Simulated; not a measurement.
Program: an electronic-structure code.

Input file:

```yaml
crystal:
  lattice:
    - [5.80316, 0.0, 0.0]
    - [0.0, 5.67734, 0.0]
    - [0.0, 0.0, 17.18807]
  atoms:
    - { symbol: W, position: [0.0, 0.0, 0.0581799] }
    - { symbol: C, position: [2.303e-05, 0.24998437, 0.14417159] }
    - { symbol: W, position: [0.26264097, -0.01572077, 0.20414378] }
    - { symbol: C, position: [0.07908711, 0.16743141, 0.28836815] }
    - { symbol: W, position: [0.0, 0.5, 0.0581799] }
    - { symbol: C, position: [4.866e-05, 0.74997991, 0.15447872] }
    - { symbol: W, position: [0.23742467, 0.48427548, 0.20409169] }
    - { symbol: C, position: [0.4209035, 0.66750033, 0.2882984] }
    - { symbol: W, position: [0.5, 0.0, 0.0581799] }
    - { symbol: C, position: [0.50002821, 0.24998789, 0.15450022] }
    - { symbol: W, position: [0.76259357, 0.01570176, 0.20408572] }
    - { symbol: C, position: [0.92097886, 0.33255835, 0.28837248] }
    - { symbol: W, position: [0.5, 0.5, 0.0581799] }
    - { symbol: C, position: [0.50004292, 0.7499964, 0.14416301] }
    - { symbol: W, position: [0.73738861, 0.51568026, 0.20414154] }
    - { symbol: C, position: [0.57920212, 0.8323868, 0.28829775] }
    - { symbol: "N", position: [0.58120074, 0.19554464, 0.4421372] }
    - { symbol: "N", position: [0.42166529, 0.30101522, 0.44198961] }
basis:
  ecutwfc: 420.0
kpoints:
  mp_grid: { grid: [3, 3, 1] }
hamiltonian:
  xc: pbe
  dispersion: d3bj
  pseudopotentials: { kind: paw, paw: { folder: soft_1 } }
scf:
  occupations: { method: gaussian, width: 0.05 }
  lower_state_search: "off"
  max_iter: 64
neb:
  images: 7
  f_tol: 0.05
  initial_path: idpp
  max_iterations: 8
  optimiser: cg
  constraints: [{ sites: [0, 4, 8, 12] }]
  final_atoms:
    - { symbol: W, position: [0.0, 0.0, 0.05817989] }
    - { symbol: C, position: [0.00357884, 0.25258309, 0.14346185] }
    - { symbol: W, position: [0.25265637, 0.00025087, 0.19307139] }
    - { symbol: C, position: [0.19552445, 0.21416603, 0.29681746] }
    - { symbol: W, position: [0.0, 0.5, 0.05817989] }
    - { symbol: C, position: [-0.00164629, 0.74461936, 0.1509824] }
    - { symbol: W, position: [0.25420243, 0.4985212, 0.20735278] }
    - { symbol: C, position: [0.23757105, 0.77581654, 0.2974141] }
    - { symbol: W, position: [0.5, 0.0, 0.05817989] }
    - { symbol: C, position: [0.50751706, 0.25563729, 0.15204049] }
    - { symbol: W, position: [0.75368696, 0.0053498, 0.19705044] }
    - { symbol: C, position: [0.97485444, 0.23895874, 0.26151948] }
    - { symbol: W, position: [0.5, 0.5, 0.05817989] }
    - { symbol: C, position: [0.49989515, 0.74545336, 0.15204333] }
    - { symbol: W, position: [0.75339798, 0.49317344, 0.20188178] }
    - { symbol: C, position: [0.74520116, 0.79069325, 0.29540182] }
    - { symbol: "N", position: [0.25599599, -0.0171633, 0.3213818] }
    - { symbol: "N", position: [0.73299802, -0.38819005, 0.33179213] }
  order_check: true
```

Launched with:

```bash
$ dft run input.yaml --threads 4 --pin off --max-ram 10240MiB --backend cpu --events-out ev --progress --plain --runs-dir out
```

Problem. What happens when this is run?

Solution. The input was rejected before any iteration.

```
Error: YAML parse error: error: line 42 column 14: unknown variant `cg`, expected one of quadratic_models, fire, lbfgs
  --> <input>:42:14
   |
40 |   initial_path: idpp
41 |   max_iterations: 8
42 |   optimiser: cg
   |              ^ unknown variant `cg`, expected one of quadratic_models, fire, lbfgs
43 |   constraints: [{ sites: [0, 4, 8, 12] }]
44 |   final_atoms:
```

Cost: the PBE-D3(BJ) path search behind this (18 atoms in its input) lasted 0.02 s of wall time on 4 threads of Arm Neoverse V2. The host was shared with other jobs. The program was a development build.
